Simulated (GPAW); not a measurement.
# HfB (Fm-3m) in GPAW: further runs

One crystal, HfB, is run at these levels: PBE, PBEsol, RPBE, revPBE, LDA; tasks: relaxation of cell and atoms.

All numbers are computed with GPAW 26.7.0; they aren't measurements. Logs are shortened: lines on timing, memory, paths and dates and some standing lists are left out, and cuts for length are marked. The log counts tension as positive stress, the text compression.

## (1) Starting point

It takes space group Fm-3m (No. 225, cubic). Conventional cell: a = 4.620 Å, b = 4.620 Å, c = 4.620 Å, α = 90.00°, β = 90.00°, γ = 90.00°. Around Hf (site symmetry m-3m) lie 6 B at 2.31 Å. B (site symmetry m-3m) has 6 Hf at 2.31 Å as nearest neighbours.

## (2) Relaxation of cell and atoms, PBE

The input, run.py:

```python
from ase.filters import FrechetCellFilter
from ase.io import read, write
from ase.optimize import BFGS
from gpaw import GPAW, PW

atoms = read('POSCAR')

calc = GPAW(mode=PW(800),
            xc='PBE',
            kpts={'size': (10, 10, 10), 'gamma': True},
            occupations={'name': 'fermi-dirac', 'width': 0.05},
            nbands=17,
            convergence={'density': 1e-05, 'forces': 0.0001},
            maxiter=150,
            txt='gpaw.txt')
atoms.calc = calc
opt = BFGS(FrechetCellFilter(atoms), trajectory='relax.traj', logfile='-')
done = opt.run(fmax=0.02, steps=60)
calc.write('gs.gpw')
write('result.traj', atoms)
print('Converged:', done)
print('Cell:', atoms.cell.cellpar().round(4))
print('Volume:', round(atoms.get_volume(), 4))
print(atoms.get_scaled_positions().round(5))
```

The input, POSCAR:

```
HfB
1.0
    0.0000000000      2.3100000000      2.3100000000
    2.3100000000      0.0000000000      2.3100000000
    2.3100000000      2.3100000000      0.0000000000
Hf B
1 1
Direct
    0.5000000000      0.5000000000      0.5000000000
    0.0000000000      0.0000000000      0.0000000000
```

Potentials or basis: GPAW PAW data sets (gpaw-data 1.2.1), pw.

Run with:

```sh
$ OMP_NUM_THREADS=1 python run.py
```

gpaw.txt:

```text
__  _  _
 | _ |_)|_||  |
 |__||  | ||/\| - 26.7.0

Input parameters:
  mode=PW(ecut=800.0),
  convergence={'density': 1e-05, 'forces': 0.0001},
  kpts=MonkhorstPack(size=(10, 10, 10), gamma=True),
  maxiter=150,
  nbands=17,
  occupations=Occupations(name='fermi-dirac', width=0.05),
  xc=XC(name='PBE')

Diagonalizing LCAO Hamiltonian
Converting LCAO to pw mode

               Hf

       B

Atoms  # Å, Bohr magnetons
|   | symbol |        x |        y |        z |    initial magnetic moments |
|---|--------|----------|----------|----------|-----------------------------|
| 0 |     Hf | 2.310000 | 2.310000 | 2.310000 | ( 0.0000,  0.0000,  0.0000) |
| 1 |      B | 0.000000 | 0.000000 | 0.000000 | ( 0.0000,  0.0000,  0.0000) |

Unit cell  # Å
| periodic |        x |        y |        z |  lengths |    angles |
|----------|----------|----------|----------|----------|-----------|
|      yes | 0.000000 | 2.310000 | 2.310000 | 3.266833 | 60.000000 |
|      yes | 2.310000 | 0.000000 | 2.310000 | 3.266833 | 60.000000 |
|      yes | 2.310000 | 2.310000 | 0.000000 | 3.266833 | 60.000000 |

Number of symmetries: 48
Symmetry operations  # r_c * U_cc + t_c -> r_c
|    | kind |            matrix            |
|----|------|------------------------------|
|  0 |  σ   |  1, 0, 0,  1, 0,-1,  1,-1, 0 |
|  1 |  C2  |  1, 0, 0,  1,-1, 0,  1, 0,-1 |
|  2 |  E   |  1, 0, 0,  0, 1, 0,  0, 0, 1 |
|  3 |  σ   |  1, 0, 0,  0, 0, 1,  0, 1, 0 |
|  4 |  C4  |  1, 0,-1,  1, 0, 0,  1,-1, 0 |
|  5 |  S6  |  1, 0,-1,  1,-1, 0,  1, 0, 0 |
|  6 |  σ   |  1, 0,-1,  0, 1,-1,  0, 0,-1 |
|  7 |  C3  |  1, 0,-1,  0, 0,-1,  0, 1,-1 |
|  8 |  S6  |  1,-1, 0,  1, 0, 0,  1, 0,-1 |
[... 173 lines left out ...]
SCF iterations
|iter     | |      energy | eigst |  dens |force |
|---------|-|-------------|-------|-------|------|
|iter:   1| |  -15.541795 | -0.31 |       |      |
|iter:   2| |  -15.334427 | -2.61 | -0.97 |      |
|iter:   3| |  -14.669378 | -1.56 | -1.02 |      |
|iter:   4| |  -14.684645 | -3.50 | -1.84 |      |
|iter:   5| |  -14.690690 | -3.84 | -2.12 |      |
|iter:   6| |  -14.690688c| -6.44 | -3.50 |      |
|iter:   7| |  -14.690688c| -7.61c| -4.03 |      |
|iter:   8| |  -14.690688c| -8.26c| -4.64 |      |
|iter:   9| |  -14.690688c| -9.72c| -5.77c|      |
|iter:  10| |  -14.690688c|-10.44c| -6.20c|-29.57c|

Converged in 10 steps
Energy contributions relative to reference atoms: (reference = -410555.604843)

Energy contributions:
  Kinetic:          37.045905
  Coulomb:         -32.613054
  Zero:             -0.465520
  External:          0.000000
  Xc:              -18.652429
  Entropy:          -0.011179
  Spinorbit:         0.000000
  ----------------------------
  Free energy:     -14.696277
[... 338 lines left out ...]
|  3 |  σ   |  1, 0, 0,  0, 0, 1,  0, 1, 0 |
|  4 |  C4  |  1, 0,-1,  1, 0, 0,  1,-1, 0 |
|  5 |  S6  |  1, 0,-1,  1,-1, 0,  1, 0, 0 |
|  6 |  σ   |  1, 0,-1,  0, 1,-1,  0, 0,-1 |
|  7 |  C3  |  1, 0,-1,  0, 0,-1,  0, 1,-1 |
|  8 |  S6  |  1,-1, 0,  1, 0, 0,  1, 0,-1 |
[... 173 lines left out ...]
SCF iterations
|iter     | |      energy | eigst |  dens |force |
|---------|-|-------------|-------|-------|------|
|iter:   1| |  -15.132206 | -0.10 |       |      |
|iter:   2| |  -15.110820 | -3.03 | -1.50 |      |
|iter:   3| |  -15.018819 | -2.28 | -1.54 |      |
|iter:   4| |  -15.021477 | -3.67 | -2.24 |      |
|iter:   5| |  -15.022464c| -4.83 | -2.81 |      |
|iter:   6| |  -15.022734c| -5.65 | -3.07 |      |
|iter:   7| |  -15.022734c| -7.91c| -4.29 |      |
|iter:   8| |  -15.022734c| -7.71c| -4.74 |      |
|iter:   9| |  -15.022734c| -8.73c| -6.24c|      |
|iter:  10| |  -15.022734c| -9.58c| -6.54c|-29.77c|

Converged in 10 steps
Energy contributions relative to reference atoms: (reference = -410555.604843)

Energy contributions:
  Kinetic:          16.090429
  Coulomb:         -15.466739
  Zero:             -0.460677
  External:          0.000000
  Xc:              -15.178247
  Entropy:          -0.014998
  Spinorbit:         0.000000
  ----------------------------
  Free energy:     -15.030233
  Extrapolated:    -15.022734
[... 26 lines left out ...]
Stress tensor  # eV/Ang^3
|         x |         y |         z |
|-----------|-----------|-----------|
| -0.011650 | -0.000000 | -0.000000 |
| -0.000000 | -0.011650 |  0.000000 |
| -0.000000 |  0.000000 | -0.011650 |

Forces  # eV/Ang
|        x |       y |        z |
|----------|---------|----------|
| -0.00000 | 0.00000 | -0.00000 |  # Hf   0
|  0.00000 | 0.00000 |  0.00000 |  # B    1

Interpolating wave functions to new cell

               Hf

       B

Atoms  # Å, Bohr magnetons
|   | symbol |        x |         y |        z |    initial magnetic moments |
|---|--------|----------|-----------|----------|-----------------------------|
| 0 |     Hf | 2.421161 |  2.421161 | 2.421161 | ( 0.0000,  0.0000,  0.0000) |
| 1 |      B | 0.000000 | -0.000000 | 0.000000 | ( 0.0000,  0.0000,  0.0000) |

Unit cell  # Å
| periodic |        x |        y |        z |  lengths |    angles |
|----------|----------|----------|----------|----------|-----------|
|      yes | 0.000000 | 2.421161 | 2.421161 | 3.424039 | 60.000000 |
|      yes | 2.421161 | 0.000000 | 2.421161 | 3.424039 | 60.000000 |
|      yes | 2.421161 | 2.421161 | 0.000000 | 3.424039 | 60.000000 |

Number of symmetries: 48
Symmetry operations  # r_c * U_cc + t_c -> r_c
|    | kind |            matrix            |
|----|------|------------------------------|
|  0 |  σ   |  1, 0, 0,  1, 0,-1,  1,-1, 0 |
|  1 |  C2  |  1, 0, 0,  1,-1, 0,  1, 0,-1 |
|  2 |  E   |  1, 0, 0,  0, 1, 0,  0, 0, 1 |
|  3 |  σ   |  1, 0, 0,  0, 0, 1,  0, 1, 0 |
|  4 |  C4  |  1, 0,-1,  1, 0, 0,  1,-1, 0 |
|  5 |  S6  |  1, 0,-1,  1,-1, 0,  1, 0, 0 |
|  6 |  σ   |  1, 0,-1,  0, 1,-1,  0, 0,-1 |
|  7 |  C3  |  1, 0,-1,  0, 0,-1,  0, 1,-1 |
|  8 |  S6  |  1,-1, 0,  1, 0, 0,  1, 0,-1 |
[... 173 lines left out ...]
SCF iterations
|iter     | |      energy | eigst |  dens |force |
|---------|-|-------------|-------|-------|------|
|iter:   1| |  -15.026447 | -1.92 |       |      |
|iter:   2| |  -15.026109 | -4.79 | -2.40 |      |
|iter:   3| |  -15.024609c| -4.04 | -2.44 |      |
|iter:   4| |  -15.024646c| -5.47 | -3.15 |      |
|iter:   5| |  -15.024663c| -6.64 | -3.72 |      |
|iter:   6| |  -15.024667c| -7.43c| -3.97 |      |
|iter:   7| |  -15.024667c| -8.67c| -5.24c|      |
|iter:   8| |  -15.024667c| -9.25c| -5.63c|-29.38c|

Converged in 8 steps
Energy contributions relative to reference atoms: (reference = -410555.604843)

Energy contributions:
  Kinetic:          14.691222
  Coulomb:         -14.314130
  Zero:             -0.460406
  External:          0.000000
  Xc:              -14.933844
  Entropy:          -0.015017
  Spinorbit:         0.000000
  ----------------------------
  Free energy:     -15.032175
  Extrapolated:    -15.024667
[... 26 lines left out ...]
Stress tensor  # eV/Ang^3
|         x |         y |         z |
|-----------|-----------|-----------|
| -0.000905 |  0.000000 |  0.000000 |
|  0.000000 | -0.000905 |  0.000000 |
|  0.000000 |  0.000000 | -0.000905 |

Forces  # eV/Ang
|        x |        y |       z |
|----------|----------|---------|
|  0.00000 | -0.00000 | 0.00000 |  # Hf   0
| -0.00000 |  0.00000 | 0.00000 |  # B    1

# Writing to gs.gpw (mode='')
```

stdout:

```text
Step          Energy          fmax
BFGS:    0      -14.696277        2.451961
BFGS:    1      -14.902663        1.469598
BFGS:    2      -15.030233        0.163730
BFGS:    3      -15.032175        0.012839
Converged: True
Cell: [ 3.424  3.424  3.424 60.    60.    60.   ]
Volume: 28.3858
[[0.5 0.5 0.5]
 [0.  0.  0. ]]
```

It took 78 s on 1 thread of Arm Neoverse V2, shared host; peak memory 0.25 GiB.

What came out:

| Property | Result |
| --- | --- |
| Free energy | -15.0322 eV |
| Relaxed volume | 14.19 Å³/atom |
| Relaxed cell | a = 3.424 Å, b = 3.424 Å, c = 3.424 Å, α = 60.00°, β = 60.00°, γ = 60.00° |
| Space group after relaxing (to 0.05 Å) | Fm-3m (No. 225) |
| Energy gained by relaxing | 167.0 meV/atom |
| Ionic steps | 4 |
| Pressure after relaxing | 0.1 GPa |
| Band gap on the k mesh | none (metal or under the smearing width) |

Step by step:
```tsv
step	energy change (eV)	largest force (eV/Å)	pressure (GPa)	volume (Å³)
1	0.0000	0.0000	31.87	24.65
2	-0.2053	0.0000	18.12	25.98
3	-0.3320	0.0000	1.87	28.11
4	-0.3340	0.0000	0.14	28.39
```

Final structure:
```xyz
2
Lattice="0.0000 2.4212 2.4212 2.4212 0.0000 2.4212 2.4212 2.4212 0.0000" Properties=species:S:1:pos:R:3 pbc="T T T"
Hf    2.4212    2.4212    2.4212
B     0.0000    0.0000    0.0000
```

Caveat: the real-space grid changes only in steps as the cell moves; the volume moved by over 15 % at a fixed basis, so the end points are rough. Zero-point motion and thermal expansion aren't in these numbers.

## (3) Relaxation of cell and atoms, PBEsol

Edit run.py of step 2 so:

```diff
@@ -3,8 +3,10 @@
 from ase.optimize import BFGS
-from gpaw import GPAW, PW
+from gpaw import GPAW, PW, setup_paths
 
-atoms = read('POSCAR')
+setup_paths.insert(0, '.')
+
+atoms = read('HfB.xyz')
 
 calc = GPAW(mode=PW(800),
-            xc='PBE',
+            xc='PBEsol',
             kpts={'size': (10, 10, 10), 'gamma': True},
```

The input, HfB.xyz:

```xyz
2
Lattice="0.0000000000 2.3100000000 2.3100000000 2.3100000000 0.0000000000 2.3100000000 2.3100000000 2.3100000000 0.0000000000" Properties=species:S:1:pos:R:3 pbc="T T T"
Hf     2.3100000000      2.3100000000      2.3100000000
B      0.0000000000      0.0000000000      0.0000000000
```

Potentials or basis: PAW data sets generated in the run's folder for this functional, pw.

Run with:

```sh
$ gpaw-setup -f PBEsol B Hf
$ OMP_NUM_THREADS=1 python run.py
```

It took 78 s on 1 thread of Arm Neoverse V2, shared host; peak memory 0.22 GiB.

Results (log left out):

```
Free energy                            : -16.0122 eV
Relaxed volume                         : 13.80 Å³/atom
Relaxed cell                           : a = 3.393 Å, b = 3.393 Å, c = 3.393 Å, α = 60.00°, β = 60.00°, γ = 60.00°
Space group after relaxing (to 0.05 Å) : Fm-3m (No. 225)
Energy gained by relaxing              : 108.2 meV/atom
Ionic steps                            : 4
Pressure after relaxing                : 0.1 GPa
Band gap on the k mesh                 : none (metal or under the smearing width)
```

The path:
```tsv
step	energy change (eV)	largest force (eV/Å)	pressure (GPa)	volume (Å³)
1	0.0000	0.0000	25.59	24.65
2	-0.1328	0.0000	14.83	25.72
3	-0.2156	0.0000	1.29	27.43
4	-0.2164	0.0000	0.08	27.61
```

Final structure:
```
Hf B
1.0
     0.00000    2.39889    2.39889
     2.39889    0.00000    2.39889
     2.39889    2.39889    0.00000
Hf B
1 1
Direct
  0.50000 0.50000 0.50000
  0.00000 0.00000 0.00000
```

Levels at points of the mesh, in eV from the Fermi level:
```csv
k point,band 5,band 6,band 7,band 8,band 9,band 10,band 11,band 12
"(0.00, 0.00, 0.00)",-9.15,2.05,2.05,2.05,3.72,3.72,3.72,3.80
"(0.50, 0.50, 0.00)",-6.36,-1.19,-0.85,2.05,2.05,5.53,6.91,6.91
"(0.50, 0.50, 0.50)",-4.66,-4.36,-1.15,-1.15,5.77,5.77,6.64,7.90
```

Caveat: the real-space grid changes only in steps as the cell moves. Spin-orbit coupling is left out, which matters for the levels of Hf.

## (4) Relaxation of cell and atoms, RPBE

Edit run.py of step 3 so:

```diff
@@ -1,12 +1,17 @@
+from ase import Atoms
 from ase.filters import FrechetCellFilter
-from ase.io import read, write
+from ase.io import write
 from ase.optimize import BFGS
-from gpaw import GPAW, PW, setup_paths
+from gpaw import GPAW, PW
 
-setup_paths.insert(0, '.')
-
-atoms = read('HfB.xyz')
+atoms = Atoms(['Hf', 'B'],
+              cell=[[0.0, 2.31, 2.31],
+                    [2.31, 0.0, 2.31],
+                    [2.31, 2.31, 0.0]],
+              scaled_positions=[[0.5, 0.5, 0.5],
+                                [0.0, 0.0, 0.0]],
+              pbc=True)
 
 calc = GPAW(mode=PW(800),
-            xc='PBEsol',
+            xc='RPBE',
             kpts={'size': (10, 10, 10), 'gamma': True},
```

Potentials or basis: the program's PAW data sets (release 1.2.1) made for this functional, pw.

Run with:

```sh
$ OMP_NUM_THREADS=1 python run.py
```

It took 79 s on 1 thread of Arm Neoverse V2, shared host; peak memory 0.25 GiB.

It converged, with:

| Quantity | Value |
| --- | --- |
| Free energy | -14.2372 eV |
| Relaxed volume | 14.48 Å³/atom |
| Relaxed cell | a = 3.447 Å, b = 3.447 Å, c = 3.447 Å, α = 60.00°, β = 60.00°, γ = 60.00° |
| Space group after relaxing (to 0.05 Å) | Fm-3m (No. 225) |
| Energy gained by relaxing | 214.8 meV/atom |
| Ionic steps | 4 |
| Pressure after relaxing | 0.2 GPa |
| Band gap on the k mesh | none (metal or under the smearing width) |

The path:
```tsv
step	energy change (eV)	largest force (eV/Å)	pressure (GPa)	volume (Å³)
1	0.0000	0.0000	36.10	24.65
2	-0.2631	0.0000	20.35	26.16
3	-0.4265	0.0000	2.30	28.59
4	-0.4296	0.0000	0.20	28.95
```

Final structure:
```
Hf B
1.0
     0.00000    2.43710    2.43710
     2.43710    0.00000    2.43710
     2.43710    2.43710    0.00000
Hf B
1 1
Cartesian
  2.4371 2.4371 2.4371
  0.0000 0.0000 0.0000
```

Levels at points of the mesh, in eV from the Fermi level:
```tsv
k point	band 5	band 6	band 7	band 8	band 9	band 10	band 11	band 12
(0.00, 0.00, 0.00)	-9.04	2.05	2.05	2.05	3.56	3.56	3.56	3.65
(0.50, 0.50, 0.00)	-6.33	-1.33	-0.71	1.88	1.88	5.26	6.61	6.61
(0.50, 0.50, 0.50)	-4.60	-4.51	-1.08	-1.08	5.53	5.53	6.34	7.59
```

Caveat: the real-space grid changes only in steps as the cell moves; the volume moved by over 15 % at a fixed basis, so the end points are rough.

## (5) Relaxation of cell and atoms, revPBE

Edit run.py of step 4 so:

```diff
@@ -15,3 +15,3 @@
 calc = GPAW(mode=PW(800),
-            xc='RPBE',
+            xc='revPBE',
             kpts={'size': (10, 10, 10), 'gamma': True},
```

Run with:

```sh
$ OMP_NUM_THREADS=1 python run.py
```

It took 77 s on 1 thread of Arm Neoverse V2, shared host; peak memory 0.26 GiB.

Results (log left out):

* Free energy: -14.3648 eV
* Relaxed volume: 14.40 Å³/atom
* Relaxed cell: a = 3.441 Å, b = 3.441 Å, c = 3.441 Å, α = 60.00°, β = 60.00°, γ = 60.00°
* Space group after relaxing (to 0.05 Å): Fm-3m (No. 225)
* Energy gained by relaxing: 201.7 meV/atom
* Ionic steps: 4
* Pressure after relaxing: 0.2 GPa
* Band gap on the k mesh: none (metal or under the smearing width)

Step by step:
| step | energy change (eV) | largest force (eV/Å) | pressure (GPa) | volume (Å³) |
| --- | --- | --- | --- | --- |
| 1 | 0.0000 | 0.0000 | 34.99 | 24.65 |
| 2 | -0.2473 | 0.0000 | 19.78 | 26.12 |
| 3 | -0.4007 | 0.0000 | 2.19 | 28.46 |
| 4 | -0.4035 | 0.0000 | 0.18 | 28.80 |

Final structure:
```xyz
2
Lattice="0.0000 2.4329 2.4329 2.4329 0.0000 2.4329 2.4329 2.4329 0.0000" Properties=species:S:1:pos:R:3 pbc="T T T"
Hf    2.4329    2.4329    2.4329
B     0.0000    0.0000    0.0000
```

Levels at points of the mesh, in eV from the Fermi level:
| k point | band 5 | band 6 | band 7 | band 8 | band 9 | band 10 | band 11 | band 12 |
| --- | --- | --- | --- | --- | --- | --- | --- | --- |
| (0.00, 0.00, 0.00) | -9.05 | 2.05 | 2.05 | 2.05 | 3.57 | 3.57 | 3.57 | 3.66 |
| (0.50, 0.50, 0.00) | -6.33 | -1.31 | -0.72 | 1.90 | 1.90 | 5.29 | 6.64 | 6.64 |
| (0.50, 0.50, 0.50) | -4.57 | -4.52 | -1.09 | -1.09 | 5.56 | 5.56 | 6.37 | 7.63 |

Caveat: the real-space grid changes only in steps as the cell moves; the volume moved by over 15 % at a fixed basis, so the end points are rough. Spin-orbit coupling is left out, which matters for the levels of Hf.

(Continued in part 2 of 2.)
